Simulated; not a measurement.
**TiO2: magnetic order and moments**

Aim, for TiO2: make a base run at the listed cell, then find which magnetic order is lowest, then follow the energy without spin against volume.

Computed with an electronic-structure code (DFT LDA, scalar-relativistic, plane waves, PAW, unless a step's input says otherwise).

## (1) The structure to begin with

The structure is monoclinic, space group C2/c (No. 15). Conventional cell: a = 5.412 Å, b = 5.413 Å, c = 5.472 Å, α = 90.00°, β = 118.77°, γ = 90.00°. Ti (site symmetry 2) has 6 O at 1.93 to 2.00 Å as nearest neighbours. O (site symmetry 1) has 3 Ti at 1.93 to 2.00 Å as nearest neighbours.

Cell or atoms stand a little off a more symmetric structure (I4_1/amd at a tolerance of 0.3 Å), so results at this geometry aren't those of that ideal crystal.

Structure file:

```
Ti O
1.0
     2.70603   -2.70666    0.00000
     2.70603    2.70666    0.00000
    -2.63353    0.00000    4.79664
Ti O
2 4
Direct
  0.13411 0.86589 0.25000
  0.86589 0.13411 0.75000
  0.33122 0.08876 0.66715
  0.66878 0.91124 0.33285
  0.91124 0.66878 0.83285
  0.08876 0.33122 0.16715
```

Source of the structure: the Materials Project (structure only). It is taken as it stands there.

## (2) Probe: one point at the start

File input.yaml:

```yaml
crystal:
  lattice:
    - [2.706034, -2.706655, 0.0]
    - [2.706034, 2.706655, 0.0]
    - [-2.633531, 0.0, 4.796637]
  atoms:
    - { symbol: Ti, position: [0.13411, 0.86589, 0.25], spin: 1.0 }
    - { symbol: Ti, position: [0.86589, 0.13411, 0.75], spin: 1.0 }
    - { symbol: O, position: [0.331221, 0.088755, 0.667149] }
    - { symbol: O, position: [0.668779, 0.911245, 0.332851] }
    - { symbol: O, position: [0.911245, 0.668779, 0.832851] }
    - { symbol: O, position: [0.088755, 0.331221, 0.167149] }
basis:
  ecutwfc: 420
kpoints:
  mp_grid: { grid: [6, 6, 4] }
hamiltonian:
  xc: lda
scf:
  occupations: { method: gaussian, width: 0.1 }
output:
  forces: true
  stress: true
  eigenvalues: true
  populations: true
magnetization:
  spin_polarized: true
```

On the command line:

```
dft run input.yaml --threads 1 --pin off --max-ram 2560MiB --backend cpu --events-out ev --progress --plain --runs-dir out
```

Output, shortened:

```text
[...]
WARN: the starting moments were not kept: the SCF closed with an absolute magnetisation of 2.8e-6 μB, where they sum to 2 μB in size (2 sites). That is at most 0.1 of that sum. Measured as dr2_m measures the in/out step, that magnetisation stands 1.2e-12 eV from none, at or under the [...]
SCF converged after 10 iterations
Magnetization: 0.0000 μB (24.0000 up, 24.0000 down)
Absolute magnetization: 0.0000 μB (∫|ρ↑−ρ↓|, with the PAW one-centre terms)
Spin contamination: 0.0000 ħ² per cell (⟨S²⟩ above its minimum at these occupations)
[...]
  atom   1  Ti     0.00000000     0.04620202     0.00000000
  atom   2  Ti     0.00000000    -0.04620202     0.00000000
  atom   3  O      0.02368672    -0.05798265    -0.34154739
  atom   4  O     -0.02368672     0.05798265     0.34154739
  atom   5  O     -0.02368672    -0.05798265     0.34154739
  atom   6  O      0.02368672     0.05798265    -0.34154739
[...]
--- Stress (GPa, compression-positive) ---
      -13.021134       0.000000      -0.488890
        0.000000     -13.050577       0.000000
       -0.488890       0.000000     -12.777879
  P = ⅓ Tr σ = -12.9499 GPa (-129.499 kbar)
--- Band table (eV; the first three rows and the last of 94) ---
[...]
--- Löwdin populations: 6 sites ---
  site symbol       q [e]    m [muB]
     0     Ti     10.6764    -0.0000
     1     Ti     10.6764    -0.0000
     2      O      6.6195     0.0000
     3      O      6.6195     0.0000
     4      O      6.6195     0.0000
     5      O      6.6195     0.0000
  spilling = 0.003520 (of n_electrons = 48.000000)
```

It took 30 s on 1 thread of Intel Xeon at 2.50GHz (Skylake/Cascade Lake), shared host; peak memory 0.47 GiB.

By site:

```
atom  Löwdin electrons
 Ti1             10.68
 Ti2             10.68
  O3              6.62
  O4              6.62
  O5              6.62
  O6              6.62
```

The Löwdin counts miss 0.17 of the 48 electrons, which the atomic orbitals do not span, so they are no charges.

From the probe: pressure -12.9 GPa, largest force 0.35 eV/Å, gap on this mesh 1.97 eV. By this gap the next run takes a mesh of 8×8×6 and a smearing of 0.02 eV.

## (3) The base run, for reference

File input.yaml:

```yaml
crystal:
  lattice:
    - [2.706034, -2.706655, 0.0]
    - [2.706034, 2.706655, 0.0]
    - [-2.633531, 0.0, 4.796637]
  atoms:
    - { symbol: Ti, position: [0.13411, 0.86589, 0.25] }
    - { symbol: Ti, position: [0.86589, 0.13411, 0.75] }
    - { symbol: O, position: [0.331221, 0.088755, 0.667149] }
    - { symbol: O, position: [0.668779, 0.911245, 0.332851] }
    - { symbol: O, position: [0.911245, 0.668779, 0.832851] }
    - { symbol: O, position: [0.088755, 0.331221, 0.167149] }
basis:
  ecutwfc: 420
kpoints:
  mp_grid: { grid: [8, 8, 6] }
hamiltonian:
  xc: lda
scf:
  occupations: { method: gaussian, width: 0.02 }
output:
  forces: true
  stress: true
  eigenvalues: true
  populations: true
  write_density: true
  write_potential: true
  elf: true
  volumetric_format: npy
```

On the command line:

```
dft run input.yaml --threads 1 --pin off --max-ram 2560MiB --backend cpu --events-out ev --progress --plain --runs-dir out
```

Output:

```text
Warning: RAYON_NUM_THREADS=1 ignored (pool sized by the plan → 1); use --threads N
Engine: dft, x86_64-unknown-linux-gnu
Pseudopotentials: kind: paw
Pseudopotential: Ti, paw, valence charge 12, recommended cutoff 420 eV (normal), Ti.paw
Pseudopotential: O, paw, valence charge 6, recommended cutoff 420 eV (normal), O.paw
Functional definition: SPW92
  exchange = slater_x
  correlation = pw_c
Crystal: 6 atoms, lattice volume = 70.264 Å³
Basis set: ecut = 420 eV, 1363 PW (Γ)
Bands: 30, of which v1, the nominal top of the filled ones, is band 24 counted from 1 (23 counted from 0)
Symmetry: 4 space group operations
Space group: C2/c (ITA 15), of the structure as read, at distance tolerance 4.1e-5 Å
k-points: 114 of 384
Non-local potential: Ti, projectors of the file, l = 0: 3, l = 1: 2, l = 2: 3, l = 3: 1
Non-local potential: O, projectors of the file, l = 0: 2, l = 1: 2, l = 2: 1
PAW form: soft (Blöchl's): semilocal exchange-correlation on the pseudo side does not see the compensation charge
PAW frozen core: Ti, regenerated for the run's functional, and the local potential with it (the file was generated under x = pbe(κ = 0.804, μ = 0.2195149727645171), c = pbe(β = 0.06672455060314922))
PAW frozen core: O, regenerated for the run's functional, and the local potential with it (the file was generated under x = pbe(κ = 0.804, μ = 0.2195149727645171), c = pbe(β = 0.06672455060314922))
PAW one-centre angular grid: Ti, 590 points (default); XC on 64 Gauss nodes
PAW one-centre angular grid: O, 110 points (default); XC on 64 Gauss nodes
Initial density: superposition of atomic densities (neutral atoms: chi_scale 0, normalization atom), corrected by the library's trained network
Initial wavefunctions: pseudopotential atomic-orbital guess
Functional: x = slater, c = lda
SCF iter   1: F=—  HF=-7130.334519 eV  |F-HF|=—  |Δ(HF+E_count)|=         —  Δρ=2.03e-2  dr2=2.66e-1  ethr=1.77e-3  ⟨swp⟩=5.6  Hψ=14229  notcnv=0
preconditioner: auto → Resta (q_TF=auto, 2.560 Å⁻¹)  ε∞=8.4  [insulator: Δε(μ)=1.746 eV  Ē_g=9.189 eV  σ=0.020 eV  W_gap=1.00  n_scr=18 (ndim 8)  ℏωp=25.1 eV  f_vac=0.106  D(μ)=0.00/eV (n_scr^D=0)  ε∞_Penn≈8.4]
SCF iter   2: F=—  HF=-7130.292237 eV  |F-HF|=—  |Δ(HF+E_count)|=   4.23e-2  Δρ=1.09e-2  dr2=6.70e-2  ethr=5.55e-4  ⟨swp⟩=2.0  Hψ=6177  notcnv=0  defer=187
SCF iter   3: F=—  HF=-7130.279988 eV  |F-HF|=—  |Δ(HF+E_count)|=   1.22e-2  Δρ=3.48e-3  dr2=6.49e-3  ethr=1.40e-4  ⟨swp⟩=2.1  Hψ=5099  notcnv=0  defer=187
SCF iter   4: F=—  HF=-7130.278244 eV  |F-HF|=—  |Δ(HF+E_count)|=   1.74e-3  Δρ=8.01e-4  dr2=4.31e-4  ethr=1.35e-5  ⟨swp⟩=3.0  Hψ=6446  notcnv=0  defer=187
SCF iter   5: F=—  HF=-7130.278196 eV  |F-HF|=—  |Δ(HF+E_count)|=   4.75e-5  Δρ=1.52e-4  dr2=2.65e-5  ethr=8.97e-7  ⟨swp⟩=2.6  Hψ=4958  notcnv=0  defer=187
SCF iter   6: F=—  HF=-7130.278201 eV  |F-HF|=—  |Δ(HF+E_count)|=   4.75e-6  Δρ=6.16e-5  dr2=2.20e-6  ethr=5.52e-8  ⟨swp⟩=2.1  Hψ=4642  notcnv=0  defer=187
SCF iter   7: F=-7130.278201 eV  HF=-7130.278201 eV  |F-HF|=1.74e-8  |Δ(HF+E_count)|=   2.20e-7  Δρ=9.60e-6  dr2=7.22e-8  ethr=2.08e-10  ⟨swp⟩=10.9  Hψ=25014  notcnv=0
SCF 1 converged in 7 iterations: F = -7130.278201 eV  dr2 = 7.22e-8
SCF converged after 7 iterations
Free energy (F): -7130.278201 eV
Harris-Foulkes:  -7130.278201 eV  (|F-HF|=1.74e-8)
Internal energy: -7130.278201 eV  (E = F + TS)
E sigma→0 (E₀):  -7130.278201 eV
Fermi energy:    7.520558 eV
--- Per-component energies (eV) ---
  E_band       = -484.847251
  E_kinetic    = 1236.161215
  E_local      = -3615.184337  (includes V_loc(G=0)·N_el)
  E_nonlocal   = 211.484838
  E_hartree    = 1389.827577
  E_xc         = -483.552335
  E_vxc        = -616.499719  (∫ρ·V_xc dr)
  E_paw        = -2579.991352  (= ΣΔE_a)
  E_vpaw       = -480.481243  (= ΣTr[D̂ρ^β])
  E_aug_tail   = 0.010269  (compensation charges beyond the density's cutoff)
  E_ewald      = -3290.073663
  E_core_change = 1.039587  (= ΣΔE_core)
  E_smearing   = -0.000000  (= −TS)
  E_closure    = 0.000000  (closes the sum)
  Σ components = -7130.278201   (vs F -7130.278201, Δ=0.00e0)
--- Forces (eV/Å), atoms counted from 1 ---
  atom   1  Ti     0.00000000     0.04658891     0.00000000
  atom   2  Ti     0.00000000    -0.04658891     0.00000000
  atom   3  O      0.02368832    -0.05787358    -0.34070474
  atom   4  O     -0.02368832     0.05787358     0.34070474
  atom   5  O     -0.02368832    -0.05787358     0.34070474
  atom   6  O      0.02368832     0.05787358    -0.34070474
  max |Σ_I F_I| component: 1.11e-16 eV/Å
--- Stress (GPa, compression-positive) ---
      -13.017663       0.000000      -0.488409
        0.000000     -13.048171       0.000000
       -0.488408       0.000000     -12.780055
  P = ⅓ Tr σ = -12.9486 GPa (-129.486 kbar)
--- Band table (eV; the first three rows and the last of 114) ---
  k-point 0: bands = ["-49.3021", "-49.2455", "-26.0650", "-25.8406", "-25.8405", "-25.7759", "-25.7741", "-25.6951", "-10.7075", "-9.6801", "-9.5492", "-9.2123", "2.6991", "2.7768", "2.7962", "3.1574", "4.4849", "4.5014", "4.5520", "5.7350", "5.7642", "5.8163", "6.0897", "6.0953", "8.5076", "9.2445", "10.2846", "10.2929", "10.3467", "10.3586"]
  k-point 1: bands = ["-49.2983", "-49.2493", "-26.0411", "-25.8474", "-25.8472", "-25.7694", "-25.7674", "-25.7202", "-10.6289", "-9.6894", "-9.5909", "-9.2522", "2.7612", "2.7979", "2.8366", "3.0337", "4.5018", "4.5110", "4.7701", "5.5670", "5.5938", "5.6320", "6.2231", "6.2264", "8.5536", "9.1915", "10.1929", "10.2054", "10.4431", "10.4496"]
  k-point 2: bands = ["-49.2880", "-49.2597", "-25.9754", "-25.8587", "-25.8577", "-25.7913", "-25.7566", "-25.7557", "-10.4154", "-9.8510", "-9.5673", "-9.3530", "2.8310", "2.8424", "2.9162", "2.9433", "4.5250", "4.5325", "5.0845", "5.3006", "5.3729", "5.3820", "6.3602", "6.3620", "8.6816", "9.0495", "10.1275", "10.1366", "10.5235", "10.5271"]
  k-point 113: bands = ["-49.2703", "-49.2703", "-26.0219", "-26.0219", "-25.8807", "-25.8807", "-25.7280", "-25.7280", "-9.3622", "-9.3622", "-9.0401", "-9.0401", "2.1357", "2.1357", "2.4052", "2.4052", "2.8152", "2.8152", "3.9538", "3.9538", "4.4918", "4.4918", "6.5126", "6.5126", "9.7216", "9.7216", "10.1907", "10.1907", "11.2209", "11.2209"]
--- Löwdin populations: 6 sites ---
  site symbol       q [e]
     0     Ti     10.6764
     1     Ti     10.6764
     2      O      6.6196
     3      O      6.6196
     4      O      6.6196
     5      O      6.6196
  spilling = 0.003520 (of n_electrons = 48.000000)
```

Wall time 25 s (1 thread of Intel Xeon at 2.50GHz (Skylake/Cascade Lake), shared host); peak memory 0.46 GiB.

Site by site:

```csv
atom,Löwdin electrons
Ti1,10.68
Ti2,10.68
O3,6.62
O4,6.62
O5,6.62
O6,6.62
```

The Löwdin counts miss 0.17 of the 48 electrons, which the atomic orbitals do not span, so they are no charges.

The maps below are laid out on this run's own conventional cell (a, b, c = 5.412, 5.413, 5.472 Å).

Density in a lattice plane of the grid's cell (edges 5.41 and 5.47 Å, at 0.121 of the third edge), which holds Ti and O.

Values in e/Å³, 12 rows by 12 columns:
```
0.62 1.21 0.53 0.15 0.09 0.05 0.03 0.02 0.03 0.06 0.10 0.17
5.84 5.52 1.06 0.16 0.09 0.05 0.02 0.02 0.05 0.11 0.20 1.30
9.86 5.94 0.62 0.15 0.08 0.03 0.02 0.03 0.08 0.15 0.62 5.94
5.84 1.30 0.20 0.11 0.05 0.02 0.02 0.05 0.09 0.16 1.06 5.52
0.62 0.17 0.10 0.06 0.03 0.02 0.03 0.05 0.09 0.15 0.53 1.21
0.30 0.11 0.06 0.04 0.03 0.03 0.04 0.05 0.11 0.32 0.80 0.77
0.32 0.09 0.07 0.10 0.13 0.10 0.06 0.10 0.40 2.05 4.10 1.76
0.21 0.12 0.28 0.65 0.62 0.26 0.12 0.24 1.48 6.34 6.03 1.37
0.14 0.37 1.90 4.31 1.93 0.39 0.15 0.39 1.93 4.31 1.90 0.37
0.21 1.37 6.03 6.34 1.48 0.24 0.12 0.26 0.62 0.65 0.28 0.12
0.32 1.76 4.10 2.05 0.40 0.10 0.06 0.10 0.13 0.10 0.07 0.09
0.30 0.77 0.80 0.32 0.11 0.05 0.04 0.03 0.03 0.04 0.06 0.11
```
Columns run along the first of these edges and rows up along the second, over one cell in 12 and 12 even steps from the bottom left corner. Atoms in the plane (fractional): Ti at (1.00, 0.75), O at (0.79, 0.33), O at (0.21, 0.17).

ELF in the same plane.

Values, 12 rows by 12 columns:
```
0.19 0.34 0.16 0.05 0.08 0.06 0.02 0.01 0.03 0.09 0.10 0.06
0.56 0.61 0.34 0.06 0.08 0.04 0.01 0.01 0.05 0.12 0.08 0.36
0.01 0.57 0.20 0.08 0.06 0.02 0.01 0.02 0.06 0.08 0.20 0.57
0.56 0.36 0.08 0.12 0.05 0.01 0.01 0.04 0.08 0.06 0.34 0.61
0.19 0.06 0.10 0.09 0.03 0.01 0.02 0.06 0.08 0.05 0.16 0.34
0.34 0.09 0.05 0.03 0.03 0.03 0.02 0.05 0.11 0.41 0.62 0.59
0.53 0.08 0.06 0.22 0.36 0.22 0.05 0.10 0.57 0.80 0.73 0.81
0.28 0.09 0.50 0.76 0.76 0.49 0.07 0.31 0.80 0.51 0.54 0.80
0.06 0.50 0.83 0.76 0.83 0.49 0.07 0.49 0.83 0.76 0.83 0.50
0.28 0.80 0.54 0.51 0.80 0.31 0.07 0.49 0.76 0.76 0.50 0.09
0.53 0.81 0.73 0.80 0.57 0.10 0.05 0.22 0.36 0.22 0.06 0.08
0.34 0.59 0.62 0.41 0.11 0.05 0.02 0.03 0.03 0.03 0.05 0.09
```
Columns run along the first of these edges and rows up along the second, over one cell in 12 and 12 even steps from the bottom left corner. Atoms in the plane (fractional): Ti at (1.00, 0.75), O at (0.79, 0.33), O at (0.21, 0.17).

Both are smooth fields of the valence electrons: close to the nuclei they are not physical.

Outside the cores ELF peaks at 0.84 in the shell around O, 0.6 Å from O.

Read-out: -1188.3797 eV/atom at zero smearing, pressure -12.95 GPa, largest force 0.346 eV/Å and a gap of 1.97 eV on the mesh.

## (4) Start: large parallel starting moments

input.yaml, as its differences from that of step 3:

```diff
@@ -6,4 +6,4 @@
   atoms:
-    - { symbol: Ti, position: [0.13411, 0.86589, 0.25] }
-    - { symbol: Ti, position: [0.86589, 0.13411, 0.75] }
+    - { symbol: Ti, position: [0.13411, 0.86589, 0.25], spin: 2.5 }
+    - { symbol: Ti, position: [0.86589, 0.13411, 0.75], spin: 2.5 }
     - { symbol: O, position: [0.331221, 0.088755, 0.667149] }
@@ -25,5 +25,3 @@
   populations: true
-  write_density: true
-  write_potential: true
-  elf: true
-  volumetric_format: npy
+magnetization:
+  spin_polarized: true
```

On the command line:

```
dft run input.yaml --threads 1 --pin off --max-ram 2560MiB --backend cpu --events-out ev --progress --plain --runs-dir out
```

Output, shortened:

```text
Warning: where an SCF of this run starts from atoms to list the orders of its open shells, Ti (sites 0, 1, from 0) starts with 2.00 μB on its 3d shell, in the place of the 2.50 μB that the deck gives it: its open shells can hold no more by Hund's first rule. To start from spheres of the [...]
Warning: RAYON_NUM_THREADS=1 ignored (pool sized by the plan → 1); use --threads N
[...]
[... 4 set-up lines as earlier in the session ...]
[...]
Crystal: 6 atoms, lattice volume = 70.264 Å³
Basis set: ecut = 420 eV, 1363 PW (Γ)
[...]
WARN: the starting moments were not kept: the SCF closed with an absolute magnetisation of 1.2e-6 μB, where they sum to 5 μB in size (2 sites). That is at most 0.1 of that sum. Measured as dr2_m measures the in/out step, that magnetisation stands 2.5e-13 eV from none, at or under the [...]
  atom   3  O      0.02368312    -0.05787189    -0.34075503
  atom   4  O     -0.02368312     0.05787189     0.34075503
  atom   5  O     -0.02368312    -0.05787189     0.34075503
  atom   6  O      0.02368312     0.05787189    -0.34075503
[...]
--- Stress (GPa, compression-positive) ---
      -13.017676       0.000000      -0.488393
        0.000000     -13.048187       0.000000
       -0.488393       0.000000     -12.780421
  P = ⅓ Tr σ = -12.9488 GPa (-129.488 kbar)
--- Band table (eV; the first three rows and the last of 228) ---
[...]
--- Löwdin populations: 6 sites ---
  site symbol       q [e]    m [muB]
     0     Ti     10.6764    -0.0000
     1     Ti     10.6764    -0.0000
     2      O      6.6195     0.0000
     3      O      6.6195     0.0000
     4      O      6.6195     0.0000
     5      O      6.6195     0.0000
  spilling = 0.003520 (of n_electrons = 48.000000)
```

It took 69 s on 1 thread of Intel Xeon at 2.50GHz (Skylake/Cascade Lake), shared host; peak memory 0.64 GiB.

Read-out: -1188.3797 eV/atom at zero smearing, pressure -12.95 GPa, largest force 0.346 eV/Å and a gap of 1.97 eV on the mesh. The moments have vanished. The log warns that the starting moments were lost.

## (5) Start: antiferromagnetic in the cell, signs +-

input.yaml, as its differences from that of step 4:

```diff
@@ -6,4 +6,4 @@
   atoms:
-    - { symbol: Ti, position: [0.13411, 0.86589, 0.25], spin: 2.5 }
-    - { symbol: Ti, position: [0.86589, 0.13411, 0.75], spin: 2.5 }
+    - { symbol: Ti, position: [0.13411, 0.86589, 0.25], spin: 1.0 }
+    - { symbol: Ti, position: [0.86589, 0.13411, 0.75], spin: -1.0 }
     - { symbol: O, position: [0.331221, 0.088755, 0.667149] }
@@ -25,2 +25,6 @@
   populations: true
+  write_density: true
+  write_potential: true
+  elf: true
+  volumetric_format: npy
 magnetization:
```

On the command line:

```
dft run input.yaml --threads 1 --pin off --max-ram 2560MiB --backend cpu --events-out ev --progress --plain --runs-dir out
```

Output, shortened:

```text
Warning: RAYON_NUM_THREADS=1 ignored (pool sized by the plan → 1); use --threads N
[...]
[... 4 set-up lines as earlier in the session ...]
[...]
Crystal: 6 atoms, lattice volume = 70.264 Å³
Basis set: ecut = 420 eV, 1363 PW (Γ)
Bands: 31, of which v1, the nominal top of the filled ones, is band 24 counted from 1 (23 counted from 0)
Symmetry: 2 space group operations
[...]
WARN: the starting moments were not kept: the SCF closed with an absolute magnetisation of 1.3e-6 μB, where they sum to 2 μB in size (2 sites). That is at most 0.1 of that sum. Measured as dr2_m measures the in/out step, that magnetisation stands 5.3e-13 eV from none, at or under the [...]
  atom   6  O      0.02368432     0.05787285    -0.34075094
[...]
--- Stress (GPa, compression-positive) ---
      -13.017463       0.000000      -0.488406
        0.000000     -13.047972       0.000000
       -0.488406       0.000000     -12.780257
  P = ⅓ Tr σ = -12.9486 GPa (-129.486 kbar)
--- Band table (eV; the first three rows and the last of 228) ---
[...]
--- Löwdin populations: 6 sites ---
  site symbol       q [e]    m [muB]
     0     Ti     10.6764     0.0000
     1     Ti     10.6764    -0.0000
     2      O      6.6195    -0.0000
     3      O      6.6195     0.0000
     4      O      6.6195    -0.0000
     5      O      6.6195     0.0000
  spilling = 0.003520 (of n_electrons = 48.000000)
```

Wall time 4.9 min (1 thread of Intel Xeon at 2.50GHz (Skylake/Cascade Lake), shared host); peak memory 0.77 GiB.

Site by site:

```csv
atom,Löwdin electrons
Ti1,10.68
Ti2,10.68
O3,6.62
O4,6.62
O5,6.62
O6,6.62
```

The Löwdin counts miss 0.17 of the 48 electrons, which the atomic orbitals do not span, so they are no charges.

The maps below are laid out on this run's own conventional cell (a, b, c = 5.412, 5.413, 5.472 Å).

Density in a lattice plane of the grid's cell (edges 5.41 and 5.47 Å, at 0.121 of the third edge), which holds Ti and O.

Ten even steps from ' ' (0.02 e/Å³) to '@' (9.86 e/Å³):
```
                                                
  ......                                        
==++==::                                      ::
%%%%**--..                                  --**
@@@@**::                                  ::**@@
%%**--                                  ..--**%%
==::                                      ::==++
                                          ......
                                                
                                                
                                      ..::::..  
                                  ..::==++--..  
                                ..--++##**--..  
          ........              ..==****==::    
        ..--==--..              ..--==--..      
      ::==****==..              ........        
    ..--**##++--..                              
    ..--++==::..                                
    ..::::..                                    
                                                
```
Columns run along the first of these edges and rows up along the second, over one cell in 24 and 20 even steps from the bottom left corner. Atoms in the plane (fractional): Ti at (1.00, 0.75), O at (0.79, 0.33), O at (0.21, 0.17).

ELF in the same plane.

Values, 12 rows by 12 columns:
```
0.19 0.34 0.16 0.05 0.08 0.06 0.02 0.01 0.03 0.09 0.10 0.06
0.56 0.61 0.34 0.06 0.08 0.04 0.01 0.01 0.05 0.12 0.08 0.36
0.01 0.57 0.20 0.08 0.06 0.02 0.01 0.02 0.06 0.08 0.20 0.57
0.56 0.36 0.08 0.12 0.05 0.01 0.01 0.04 0.08 0.06 0.34 0.61
0.19 0.06 0.10 0.09 0.03 0.01 0.02 0.06 0.08 0.05 0.16 0.34
0.34 0.09 0.05 0.03 0.03 0.03 0.02 0.05 0.11 0.41 0.62 0.59
0.53 0.08 0.06 0.22 0.36 0.22 0.05 0.10 0.57 0.80 0.73 0.81
0.28 0.09 0.50 0.76 0.76 0.49 0.07 0.31 0.80 0.51 0.54 0.80
0.06 0.50 0.83 0.76 0.83 0.49 0.07 0.49 0.83 0.76 0.83 0.50
0.28 0.80 0.54 0.51 0.80 0.31 0.07 0.49 0.76 0.76 0.50 0.09
0.53 0.81 0.73 0.80 0.57 0.10 0.05 0.22 0.36 0.22 0.06 0.08
0.34 0.59 0.62 0.41 0.11 0.05 0.02 0.03 0.03 0.03 0.05 0.09
```
Columns run along the first of these edges and rows up along the second, over one cell in 12 and 12 even steps from the bottom left corner. Atoms in the plane (fractional): Ti at (1.00, 0.75), O at (0.79, 0.33), O at (0.21, 0.17).

Both are smooth fields of the valence electrons: close to the nuclei they are not physical.

Outside the cores ELF peaks at 0.84 in the shell around O, 0.6 Å from O.

Read-out: -1188.3797 eV/atom at zero smearing, pressure -12.95 GPa, largest force 0.346 eV/Å and a gap of 1.97 eV on the mesh. The moments have vanished. The log warns that the starting moments were lost.

(Part 1 of 2 ends here.)
